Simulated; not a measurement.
# SnS: a two-dimensional strain map

The task, for SnS: map the energy over biaxial and axial strain.

Program: an electronic-structure code. Level of theory: DFT PBE+D3(BJ), scalar-relativistic, plane waves, PAW. These are calculated values, not measurements.

## 1. The structure to begin with

It takes space group Fm-3m (No. 225, cubic). The conventional cell has a = 5.800 Å, b = 5.800 Å, c = 5.800 Å, α = 90.00°, β = 90.00°, γ = 90.00°. Sn (site symmetry m-3m) is surrounded by 6 S at 2.90 Å. S (site symmetry m-3m) has 6 Sn at 2.90 Å as nearest neighbours.

As a file:

```
CELL_PARAMETERS angstrom
0.00000 2.90000 2.90000
2.90000 0.00000 2.90000
2.90000 2.90000 0.00000
ATOMIC_POSITIONS crystal
Sn 0.50000 0.50000 0.50000
S 0.00000 0.00000 0.00000
```

No relaxation comes first: the listed cell is the starting point.

## 2. The reference cell

Reference values: F = -6927.7697 eV; pressure -0.95 GPa; largest force 0.000 eV/Å; gap on the mesh 0.63 eV. It was computed beforehand with the settings of the runs below.

## 3. Setting up a two-dimensional strain map

The cell is strained by p along both x and y and by q along z, with fractional coordinates fixed.

## 4. At p = -0.080, q = -0.080

File input.yaml:

```yaml
crystal:
  lattice:
    - [0.0, 2.668, 2.668]
    - [2.668, 0.0, 2.668]
    - [2.668, 2.668, 0.0]
  atoms:
    - { symbol: Sn, position: [0.5, 0.5, 0.5] }
    - { symbol: S, position: [0.0, 0.0, 0.0] }
basis:
  ecutwfc: 420
kpoints:
  mp_grid: { grid: [8, 8, 8] }
hamiltonian:
  xc: pbe
  dispersion: d3bj
scf:
  occupations: { method: gaussian, width: 0.05 }
output:
  forces: true
  stress: true
  eigenvalues: true
```

Output, cut to the lines that bear on the results:

```text
Warning: RAYON_NUM_THREADS=1 ignored (pool sized by the plan → 1); use --threads N
[...]
Pseudopotentials: kind: paw
Pseudopotential: Sn, paw, valence charge 14, recommended cutoff 420 eV (normal), Sn.paw
Pseudopotential: S, paw, valence charge 6, recommended cutoff 420 eV (normal), S.paw
Functional definition: PBE
[...]
Crystal: 2 atoms, lattice volume = 37.983 Å³
Basis set: ecut = 420 eV, 725 PW (Γ), exchange–correlation on 54×54×54 points (8 copies of the dense FFT grid, shifted against one another)
Bands: 14, of which v1, the nominal top of the filled ones, is band 10 counted from 1 (9 counted from 0)
Symmetry: 48 space group operations
Space group: Fm-3m (ITA 225), of the structure as read, at distance tolerance 3.4e-5 Å
k-points: 29 of 512
[...]
SCF iter   1: F=—  HF=-6927.211898 eV  |F-HF|=—  |Δ(HF+E_count)|=         —  Δρ=1.27e-3  dr2=3.73e-4  ethr=1.77e-3  ⟨swp⟩=5.7  Hψ=2342  notcnv=0
[...]
SCF iter   6: F=-6927.210899 eV  HF=-6927.210899 eV  |F-HF|=1.97e-10  |Δ(HF+E_count)|=   4.56e-9  Δρ=8.21e-7  dr2=1.81e-10  ethr=8.33e-11  ⟨swp⟩=2.0  Hψ=1364  notcnv=0
[...]
SCF converged after 6 iterations
Free energy (F): -6927.210899 eV
[...]
E sigma→0 (E₀):  -6927.210899 eV
Fermi energy:    13.225374 eV
[...]
--- Forces (eV/Å), atoms counted from 1 ---
  atom   1  Sn     0.00000000    -0.00000000     0.00000000
  atom   2  S     -0.00000000     0.00000000     0.00000000
[...]
--- Stress (GPa, compression-positive) ---
       21.951310       0.000000       0.000000
        0.000000      21.951310      -0.000000
        0.000000      -0.000000      21.951310
  P = ⅓ Tr σ = 21.9513 GPa (219.513 kbar)
--- Band table (eV; the first three rows and the last of 29) ---
  k-point 0: bands = ["-9.1238", "-9.1238", "-9.1202", "-9.1202", "-9.1202", "-3.5480", "8.9276", "9.1332", "9.1332", "9.1332", "18.0747", "18.0747", "18.0747", "18.6990"]
[...]
```

It took 0.66 s on 1 thread of an x86-64 CPU, shared host; peak memory 0.33 GiB.

## 5. p = -0.080, q = 0.000

Edit input.yaml of step 4 so:

```diff
@@ -2,4 +2,4 @@
   lattice:
-    - [0.0, 2.668, 2.668]
-    - [2.668, 0.0, 2.668]
+    - [0.0, 2.668, 2.9]
+    - [2.668, 0.0, 2.9]
     - [2.668, 2.668, 0.0]
```

Output, cut to the lines that bear on the results:

```text
[...]
SCF converged after 6 iterations
Free energy (F): -6927.415557 eV
[...]
E sigma→0 (E₀):  -6927.415526 eV
Entropy (-TS):   -0.000062 eV (-0.031 meV/atom)
Fermi energy:    11.713562 eV
[...]
--- Forces (eV/Å), atoms counted from 1 ---
  atom   1  Sn     0.00000000     0.00000000    -0.00000000
  atom   2  S     -0.00000000     0.00000000    -0.00000000
[...]
--- Stress (GPa, compression-positive) ---
       19.473140       0.000000       0.000000
        0.000000      19.473140       0.000000
        0.000000       0.000000       0.982907
  P = ⅓ Tr σ = 13.3097 GPa (133.097 kbar)
--- Band table (eV; the first three rows and the last of 59) ---
  k-point 0: bands = ["-10.4891", "-10.4730", "-10.4689", "-10.4689", "-10.4608", "-4.2234", "7.1374", "7.7417", "7.7417", "8.4654", "15.4785", "16.3937", "17.1023", "17.1023"]
[...]
```

Wall time 1 s (1 thread of an x86-64 CPU, shared host); peak memory 0.38 GiB.

## 6. p = -0.080, q = 0.080

Edit input.yaml of step 5 so:

```diff
@@ -2,4 +2,4 @@
   lattice:
-    - [0.0, 2.668, 2.9]
-    - [2.668, 0.0, 2.9]
+    - [0.0, 2.668, 3.132]
+    - [2.668, 0.0, 3.132]
     - [2.668, 2.668, 0.0]
```

Output, cut to the lines that bear on the results:

```text
[...]
SCF converged after 6 iterations
Free energy (F): -6927.356275 eV
[...]
E sigma→0 (E₀):  -6927.355660 eV
Entropy (-TS):   -0.001230 eV (-0.615 meV/atom)
Fermi energy:    10.425387 eV
[...]
--- Forces (eV/Å), atoms counted from 1 ---
  atom   1  Sn     0.00000000     0.00000000    -0.00000000
  atom   2  S     -0.00000000     0.00000000     0.00000000
[...]
--- Stress (GPa, compression-positive) ---
       16.084725       0.000000       0.000000
        0.000000      16.084725       0.000000
        0.000000       0.000000      -5.555566
  P = ⅓ Tr σ = 8.8713 GPa (88.713 kbar)
--- Band table (eV; the first three rows and the last of 59) ---
  k-point 0: bands = ["-11.7088", "-11.6652", "-11.6652", "-11.6627", "-11.6414", "-4.8886", "5.7123", "6.5554", "6.5554", "7.6547", "13.2294", "14.9934", "16.0787", "16.3259"]
[...]
```

Run time: 1.1 s. Hardware: 1 thread of an x86-64 CPU, shared host; peak memory 0.39 GiB.

## 7. p = 0.000, q = -0.080

Edit input.yaml of step 6 so:

```diff
@@ -2,5 +2,5 @@
   lattice:
-    - [0.0, 2.668, 3.132]
-    - [2.668, 0.0, 3.132]
-    - [2.668, 2.668, 0.0]
+    - [0.0, 2.9, 2.668]
+    - [2.9, 0.0, 2.668]
+    - [2.9, 2.9, 0.0]
   atoms:
```

Output, cut to the lines that bear on the results:

```text
[...]
SCF converged after 7 iterations
Free energy (F): -6927.603337 eV
[...]
E sigma→0 (E₀):  -6927.603337 eV
Fermi energy:    10.267338 eV
[...]
--- Forces (eV/Å), atoms counted from 1 ---
  atom   1  Sn     0.00000000    -0.00000000    -0.00000000
  atom   2  S      0.00000000     0.00000000    -0.00000000
[...]
--- Stress (GPa, compression-positive) ---
        0.044584       0.000000      -0.000000
        0.000000       0.044584      -0.000000
       -0.000000      -0.000000      17.083473
  P = ⅓ Tr σ = 5.7242 GPa (57.242 kbar)
--- Band table (eV; the first three rows and the last of 59) ---
  k-point 0: bands = ["-11.7630", "-11.7608", "-11.7517", "-11.7517", "-11.7471", "-4.8214", "5.4483", "6.4139", "7.2495", "7.2495", "14.4268", "14.4268", "15.4913", "15.4913"]
[...]
```

Wall time 1.2 s (1 thread of an x86-64 CPU, shared host); peak memory 0.39 GiB.

## 8. Point p = 0.000, q = 0.080

Edit input.yaml of step 7 so:

```diff
@@ -2,4 +2,4 @@
   lattice:
-    - [0.0, 2.9, 2.668]
-    - [2.9, 0.0, 2.668]
+    - [0.0, 2.9, 3.132]
+    - [2.9, 0.0, 3.132]
     - [2.9, 2.9, 0.0]
```

Output, cut to the lines that bear on the results:

```text
[...]
SCF converged after 6 iterations
Free energy (F): -6927.649420 eV
[...]
E sigma→0 (E₀):  -6927.649420 eV
Fermi energy:    7.859476 eV
[...]
--- Forces (eV/Å), atoms counted from 1 ---
  atom   1  Sn     0.00000000    -0.00000000    -0.00000000
  atom   2  S     -0.00000000     0.00000000     0.00000000
[...]
--- Stress (GPa, compression-positive) ---
       -1.767022       0.000000       0.000000
        0.000000      -1.767022       0.000000
        0.000000       0.000000      -7.533473
  P = ⅓ Tr σ = -3.6892 GPa (-36.892 kbar)
--- Band table (eV; the first three rows and the last of 59) ---
  k-point 0: bands = ["-14.0610", "-14.0554", "-14.0554", "-14.0316", "-14.0169", "-5.8713", "2.5905", "5.0574", "5.0574", "5.6430", "11.1346", "12.6846", "12.6846", "13.3236"]
[...]
```

Run time: 1.2 s. Hardware: 1 thread of an x86-64 CPU, shared host; peak memory 0.37 GiB.

## 9. Point p = 0.080, q = -0.080

Edit input.yaml of step 8 so:

```diff
@@ -2,5 +2,5 @@
   lattice:
-    - [0.0, 2.9, 3.132]
-    - [2.9, 0.0, 3.132]
-    - [2.9, 2.9, 0.0]
+    - [0.0, 3.132, 2.668]
+    - [3.132, 0.0, 2.668]
+    - [3.132, 3.132, 0.0]
   atoms:
```

Output, cut to the lines that bear on the results:

```text
Warning: RAYON_NUM_THREADS=1 ignored (pool sized by the plan → 1); use --threads N
[...]
[... 4 set-up lines as earlier in the session ...]
[...]
Crystal: 2 atoms, lattice volume = 52.343 Å³
Basis set: ecut = 420 eV, 1049 PW (Γ), exchange–correlation on 60×60×60 points (8 copies of the dense FFT grid, shifted against one another)
Bands: 14, of which v1, the nominal top of the filled ones, is band 10 counted from 1 (9 counted from 0)
Symmetry: 16 space group operations
Space group: I4/mmm (ITA 139), of the structure as read, at distance tolerance 3.7e-5 Å
k-points: 59 of 512
[...]
SCF iter   1: F=—  HF=-6927.398613 eV  |F-HF|=—  |Δ(HF+E_count)|=         —  Δρ=2.53e-3  dr2=4.85e-3  ethr=1.77e-3  ⟨swp⟩=5.9  Hψ=4818  notcnv=0
[...]
SCF iter   6: F=-6927.396137 eV  HF=-6927.396137 eV  |F-HF|=5.56e-9  |Δ(HF+E_count)|=   3.27e-8  Δρ=5.17e-6  dr2=1.21e-8  ethr=5.00e-10  ⟨swp⟩=5.4  Hψ=3669  notcnv=0
[...]
SCF converged after 6 iterations
Free energy (F): -6927.396137 eV
[...]
E sigma→0 (E₀):  -6927.396067 eV
Entropy (-TS):   -0.000140 eV (-0.070 meV/atom)
Fermi energy:    8.112201 eV
[...]
--- Forces (eV/Å), atoms counted from 1 ---
  atom   1  Sn     0.00000000     0.00000000    -0.00000000
  atom   2  S      0.00000000     0.00000000     0.00000000
[...]
--- Stress (GPa, compression-positive) ---
       -6.932628       0.000000       0.000000
        0.000000      -6.932628       0.000000
        0.000000       0.000000      12.745204
  P = ⅓ Tr σ = -0.3734 GPa (-3.734 kbar)
--- Band table (eV; the first three rows and the last of 59) ---
  k-point 0: bands = ["-13.9739", "-13.9727", "-13.9284", "-13.9284", "-13.9222", "-5.9284", "2.8490", "4.2412", "5.7404", "5.7404", "11.1940", "11.1940", "13.4978", "13.4978"]
[...]
```

Wall time 1.2 s (1 thread of an x86-64 CPU, shared host); peak memory 0.4 GiB.

## 10. Point p = 0.080, q = 0.000

Edit input.yaml of step 9 so:

```diff
@@ -2,4 +2,4 @@
   lattice:
-    - [0.0, 3.132, 2.668]
-    - [3.132, 0.0, 2.668]
+    - [0.0, 3.132, 2.9]
+    - [3.132, 0.0, 2.9]
     - [3.132, 3.132, 0.0]
```

Output, cut to the lines that bear on the results:

```text
[...]
SCF converged after 6 iterations
Free energy (F): -6927.552505 eV
[...]
E sigma→0 (E₀):  -6927.552409 eV
Entropy (-TS):   -0.000191 eV (-0.096 meV/atom)
Fermi energy:    6.795722 eV
[...]
--- Forces (eV/Å), atoms counted from 1 ---
  atom   1  Sn     0.00000000    -0.00000000    -0.00000000
  atom   2  S     -0.00000000    -0.00000000     0.00000000
[...]
--- Stress (GPa, compression-positive) ---
       -5.774951       0.000000       0.000000
        0.000000      -5.774951       0.000000
        0.000000       0.000000      -0.503931
  P = ⅓ Tr σ = -4.0179 GPa (-40.179 kbar)
--- Band table (eV; the first three rows and the last of 59) ---
  k-point 0: bands = ["-15.0885", "-15.0801", "-15.0591", "-15.0591", "-15.0381", "-6.3420", "1.3912", "4.0808", "4.7473", "4.7473", "10.3213", "10.3213", "11.9445", "12.6651"]
[...]
```

It took 1.4 s on 1 thread of an x86-64 CPU, shared host; peak memory 0.41 GiB.

## 11. At p = 0.080, q = 0.080

Edit input.yaml of step 10 so:

```diff
@@ -2,4 +2,4 @@
   lattice:
-    - [0.0, 3.132, 2.9]
-    - [3.132, 0.0, 2.9]
+    - [0.0, 3.132, 3.132]
+    - [3.132, 0.0, 3.132]
     - [3.132, 3.132, 0.0]
```

Output, cut to the lines that bear on the results:

```text
[...]
SCF converged after 6 iterations
Free energy (F): -6927.406592 eV
[...]
E sigma→0 (E₀):  -6927.406592 eV
Entropy (-TS):   -0.000001 eV (-0.000 meV/atom)
Fermi energy:    5.783390 eV
[...]
--- Forces (eV/Å), atoms counted from 1 ---
  atom   1  Sn     0.00000000    -0.00000000     0.00000000
  atom   2  S     -0.00000000    -0.00000000    -0.00000000
[...]
--- Stress (GPa, compression-positive) ---
       -6.276176       0.000000      -0.000000
        0.000000      -6.276176       0.000000
       -0.000000      -0.000000      -6.276176
  P = ⅓ Tr σ = -6.2762 GPa (-62.762 kbar)
--- Band table (eV; the first three rows and the last of 29) ---
  k-point 0: bands = ["-16.0450", "-16.0450", "-16.0450", "-16.0323", "-16.0323", "-6.7599", "0.2510", "3.8754", "3.8754", "3.8754", "9.5904", "9.5904", "9.5904", "12.0134"]
[...]
```

Run time: 0.84 s. Hardware: 1 thread of an x86-64 CPU, shared host; peak memory 0.39 GiB.

## 12. At p = -0.080, q = -0.040

Edit input.yaml of step 11 so:

```diff
@@ -2,5 +2,5 @@
   lattice:
-    - [0.0, 3.132, 3.132]
-    - [3.132, 0.0, 3.132]
-    - [3.132, 3.132, 0.0]
+    - [0.0, 2.668, 2.784]
+    - [2.668, 0.0, 2.784]
+    - [2.668, 2.668, 0.0]
   atoms:
```

Output, cut to the lines that bear on the results:

```text
[...]
SCF converged after 6 iterations
Free energy (F): -6927.366685 eV
[...]
E sigma→0 (E₀):  -6927.366685 eV
Fermi energy:    12.386077 eV
[...]
--- Forces (eV/Å), atoms counted from 1 ---
  atom   1  Sn     0.00000000     0.00000000    -0.00000000
  atom   2  S     -0.00000000     0.00000000     0.00000000
[...]
--- Stress (GPa, compression-positive) ---
       20.696879       0.000000       0.000000
        0.000000      20.696879       0.000000
        0.000000      -0.000000       9.161190
  P = ⅓ Tr σ = 16.8516 GPa (168.516 kbar)
--- Band table (eV; the first three rows and the last of 59) ---
  k-point 0: bands = ["-9.8248", "-9.8210", "-9.8155", "-9.8155", "-9.8155", "-3.8885", "7.9784", "8.4077", "8.4077", "8.8142", "16.9516", "17.1930", "17.5589", "17.5589"]
[...]
```

Run time: 1.1 s. Hardware: 1 thread of an x86-64 CPU, shared host; peak memory 0.39 GiB.

## 13. p = -0.080, q = 0.040

Edit input.yaml of step 12 so:

```diff
@@ -2,4 +2,4 @@
   lattice:
-    - [0.0, 2.668, 2.784]
-    - [2.668, 0.0, 2.784]
+    - [0.0, 2.668, 3.016]
+    - [2.668, 0.0, 3.016]
     - [2.668, 2.668, 0.0]
```

Output, cut to the lines that bear on the results:

```text
[...]
SCF converged after 6 iterations
Free energy (F): -6927.402399 eV
[...]
E sigma→0 (E₀):  -6927.401887 eV
Entropy (-TS):   -0.001026 eV (-0.513 meV/atom)
Fermi energy:    11.067584 eV
[...]
--- Forces (eV/Å), atoms counted from 1 ---
  atom   1  Sn     0.00000000     0.00000000     0.00000000
  atom   2  S     -0.00000000     0.00000000     0.00000000
[...]
--- Stress (GPa, compression-positive) ---
       17.651301       0.000000       0.000000
        0.000000      17.651301       0.000000
        0.000000       0.000000      -3.144610
  P = ⅓ Tr σ = 10.7193 GPa (107.193 kbar)
--- Band table (eV; the first three rows and the last of 59) ---
  k-point 0: bands = ["-11.1231", "-11.0935", "-11.0909", "-11.0909", "-11.0760", "-4.5572", "6.3846", "7.1246", "7.1246", "8.0825", "14.2469", "15.6616", "16.6937", "16.6937"]
[...]
```

Run time: 1.1 s. Hardware: 1 thread of an x86-64 CPU, shared host; peak memory 0.39 GiB.

## 14. At p = -0.040, q = -0.080

Edit input.yaml of step 13 so:

```diff
@@ -2,5 +2,5 @@
   lattice:
-    - [0.0, 2.668, 3.016]
-    - [2.668, 0.0, 3.016]
-    - [2.668, 2.668, 0.0]
+    - [0.0, 2.784, 2.668]
+    - [2.784, 0.0, 2.668]
+    - [2.784, 2.784, 0.0]
   atoms:
```

Output, cut to the lines that bear on the results:

```text
[...]
SCF converged after 6 iterations
Free energy (F): -6927.518801 eV
[...]
E sigma→0 (E₀):  -6927.518801 eV
Fermi energy:    11.593365 eV
[...]
--- Forces (eV/Å), atoms counted from 1 ---
  atom   1  Sn     0.00000000    -0.00000000     0.00000000
  atom   2  S      0.00000000     0.00000000    -0.00000000
[...]
--- Stress (GPa, compression-positive) ---
        8.415599       0.000000      -0.000000
        0.000000       8.415599      -0.000000
       -0.000000      -0.000000      19.436910
  P = ⅓ Tr σ = 12.0894 GPa (120.894 kbar)
--- Band table (eV; the first three rows and the last of 59) ---
  k-point 0: bands = ["-10.4984", "-10.4962", "-10.4962", "-10.4948", "-10.4935", "-4.2086", "7.0574", "7.6988", "8.1346", "8.1346", "16.4130", "16.4130", "16.6963", "16.6963"]
[...]
```

Wall time 1.1 s (1 thread of an x86-64 CPU, shared host); peak memory 0.39 GiB.

## 15. p = -0.040, q = 0.000

Edit input.yaml of step 14 so:

```diff
@@ -2,4 +2,4 @@
   lattice:
-    - [0.0, 2.784, 2.668]
-    - [2.784, 0.0, 2.668]
+    - [0.0, 2.784, 2.9]
+    - [2.784, 0.0, 2.9]
     - [2.784, 2.784, 0.0]
```

Output, cut to the lines that bear on the results:

```text
Warning: RAYON_NUM_THREADS=1 ignored (pool sized by the plan → 1); use --threads N
[...]
[... 4 set-up lines as earlier in the session ...]
[...]
Crystal: 2 atoms, lattice volume = 44.954 Å³
Basis set: ecut = 420 eV, 901 PW (Γ), exchange–correlation on 54×54×54 points (8 copies of the dense FFT grid, shifted against one another)
Bands: 14, of which v1, the nominal top of the filled ones, is band 10 counted from 1 (9 counted from 0)
[... 1 set-up line as earlier in the session ...]
Space group: I4/mmm (ITA 139), of the structure as read, at distance tolerance 3.6e-5 Å
k-points: 59 of 512
[...]
SCF iter   1: F=—  HF=-6927.707623 eV  |F-HF|=—  |Δ(HF+E_count)|=         —  Δρ=8.53e-4  dr2=3.08e-4  ethr=1.77e-3  ⟨swp⟩=5.9  Hψ=4811  notcnv=0
[...]
SCF iter   6: F=-6927.706420 eV  HF=-6927.706420 eV  |F-HF|=3.33e-9  |Δ(HF+E_count)|=   2.76e-8  Δρ=2.71e-6  dr2=2.35e-9  ethr=2.68e-10  ⟨swp⟩=2.5  Hψ=3103  notcnv=0
[...]
SCF converged after 6 iterations
Free energy (F): -6927.706420 eV
[...]
E sigma→0 (E₀):  -6927.706420 eV
Fermi energy:    10.213340 eV
[...]
--- Forces (eV/Å), atoms counted from 1 ---
  atom   1  Sn     0.00000000     0.00000000     0.00000000
  atom   2  S     -0.00000000     0.00000000     0.00000000
[...]
--- Stress (GPa, compression-positive) ---
        6.943494       0.000000       0.000000
        0.000000       6.943494       0.000000
        0.000000       0.000000       0.018730
  P = ⅓ Tr σ = 4.6352 GPa (46.352 kbar)
--- Band table (eV; the first three rows and the last of 59) ---
  k-point 0: bands = ["-11.7827", "-11.7808", "-11.7808", "-11.7757", "-11.7661", "-4.8045", "5.3717", "6.8540", "6.8540", "7.2172", "14.4164", "15.4345", "15.4345", "15.4394"]
[...]
```

It took 1.1 s on 1 thread of an x86-64 CPU, shared host; peak memory 0.39 GiB.

## 16. At p = -0.040, q = 0.080

Edit input.yaml of step 15 so:

```diff
@@ -2,4 +2,4 @@
   lattice:
-    - [0.0, 2.784, 2.9]
-    - [2.784, 0.0, 2.9]
+    - [0.0, 2.784, 3.132]
+    - [2.784, 0.0, 3.132]
     - [2.784, 2.784, 0.0]
```

Output, cut to the lines that bear on the results:

```text
[...]
SCF converged after 6 iterations
Free energy (F): -6927.611344 eV
[...]
E sigma→0 (E₀):  -6927.611333 eV
Entropy (-TS):   -0.000021 eV (-0.011 meV/atom)
Fermi energy:    9.154510 eV
[...]
--- Forces (eV/Å), atoms counted from 1 ---
  atom   1  Sn     0.00000000     0.00000000    -0.00000000
  atom   2  S     -0.00000000     0.00000000     0.00000000
[...]
--- Stress (GPa, compression-positive) ---
        5.455607       0.000000       0.000000
        0.000000       5.455607       0.000000
        0.000000       0.000000      -7.072032
  P = ⅓ Tr σ = 1.2797 GPa (12.797 kbar)
--- Band table (eV; the first three rows and the last of 59) ---
  k-point 0: bands = ["-12.9273", "-12.9068", "-12.9068", "-12.8825", "-12.8657", "-5.3875", "4.0406", "5.7675", "5.7675", "6.6272", "12.0907", "14.1106", "14.5692", "14.5692"]
[...]
```

It took 1.2 s on 1 thread of an x86-64 CPU, shared host; peak memory 0.39 GiB.

## 17. At p = 0.000, q = -0.040

Edit input.yaml of step 16 so:

```diff
@@ -2,5 +2,5 @@
   lattice:
-    - [0.0, 2.784, 3.132]
-    - [2.784, 0.0, 3.132]
-    - [2.784, 2.784, 0.0]
+    - [0.0, 2.9, 2.784]
+    - [2.9, 0.0, 2.784]
+    - [2.9, 2.9, 0.0]
   atoms:
```

Output, cut to the lines that bear on the results:

```text
Warning: RAYON_NUM_THREADS=1 ignored (pool sized by the plan → 1); use --threads N
[...]
[... 4 set-up lines as earlier in the session ...]
[...]
Crystal: 2 atoms, lattice volume = 46.827 Å³
Basis set: ecut = 420 eV, 925 PW (Γ), exchange–correlation on 54×54×60 points (8 copies of the dense FFT grid, shifted against one another)
Bands: 14, of which v1, the nominal top of the filled ones, is band 10 counted from 1 (9 counted from 0)
[... 2 set-up lines as earlier in the session ...]
k-points: 59 of 512
[...]
SCF iter   1: F=—  HF=-6927.742241 eV  |F-HF|=—  |Δ(HF+E_count)|=         —  Δρ=5.83e-4  dr2=1.16e-4  ethr=1.77e-3  ⟨swp⟩=6.1  Hψ=4824  notcnv=0
[...]
SCF iter   6: F=-6927.741029 eV  HF=-6927.741029 eV  |F-HF|=2.95e-8  |Δ(HF+E_count)|=   6.35e-8  Δρ=6.49e-6  dr2=2.48e-8  ethr=5.00e-10  ⟨swp⟩=5.3  Hψ=3317  notcnv=0
[...]
SCF converged after 6 iterations
Free energy (F): -6927.741029 eV
[...]
E sigma→0 (E₀):  -6927.741029 eV
Fermi energy:    9.556526 eV
[...]
--- Forces (eV/Å), atoms counted from 1 ---
  atom   1  Sn     0.00000000    -0.00000000     0.00000000
  atom   2  S      0.00000000     0.00000000     0.00000000
[...]
--- Stress (GPa, compression-positive) ---
       -0.452957       0.000000      -0.000000
        0.000000      -0.452957      -0.000000
       -0.000000      -0.000000       6.206751
  P = ⅓ Tr σ = 1.7669 GPa (17.669 kbar)
--- Band table (eV; the first three rows and the last of 59) ---
  k-point 0: bands = ["-12.3917", "-12.3875", "-12.3840", "-12.3840", "-12.3729", "-5.0841", "4.6009", "6.2511", "6.6393", "6.6393", "13.9432", "13.9432", "14.9865", "15.0194"]
[...]
```

Run time: 1.3 s. Hardware: 1 thread of an x86-64 CPU, shared host; peak memory 0.39 GiB.

## 18. p = 0.000, q = 0.040

Edit input.yaml of step 17 so:

```diff
@@ -2,4 +2,4 @@
   lattice:
-    - [0.0, 2.9, 2.784]
-    - [2.9, 0.0, 2.784]
+    - [0.0, 2.9, 3.016]
+    - [2.9, 0.0, 3.016]
     - [2.9, 2.9, 0.0]
```

Output, cut to the lines that bear on the results:

```text
[...]
SCF converged after 6 iterations
Free energy (F): -6927.729398 eV
[...]
E sigma→0 (E₀):  -6927.729398 eV
Fermi energy:    8.398728 eV
[...]
--- Forces (eV/Å), atoms counted from 1 ---
  atom   1  Sn     0.00000000    -0.00000000    -0.00000000
  atom   2  S      0.00000000     0.00000000     0.00000000
[...]
--- Stress (GPa, compression-positive) ---
       -1.426425       0.000000      -0.000000
        0.000000      -1.426425      -0.000000
       -0.000000      -0.000000      -5.283462
  P = ⅓ Tr σ = -2.7121 GPa (-27.121 kbar)
--- Band table (eV; the first three rows and the last of 59) ---
  k-point 0: bands = ["-13.5367", "-13.5367", "-13.5343", "-13.5256", "-13.5135", "-5.6107", "3.1843", "5.5434", "5.5434", "5.8689", "12.2208", "13.0782", "13.0782", "13.9331"]
[...]
```

It took 1.3 s on 1 thread of an x86-64 CPU, shared host; peak memory 0.4 GiB.

(Continued in part 2 of 2.)
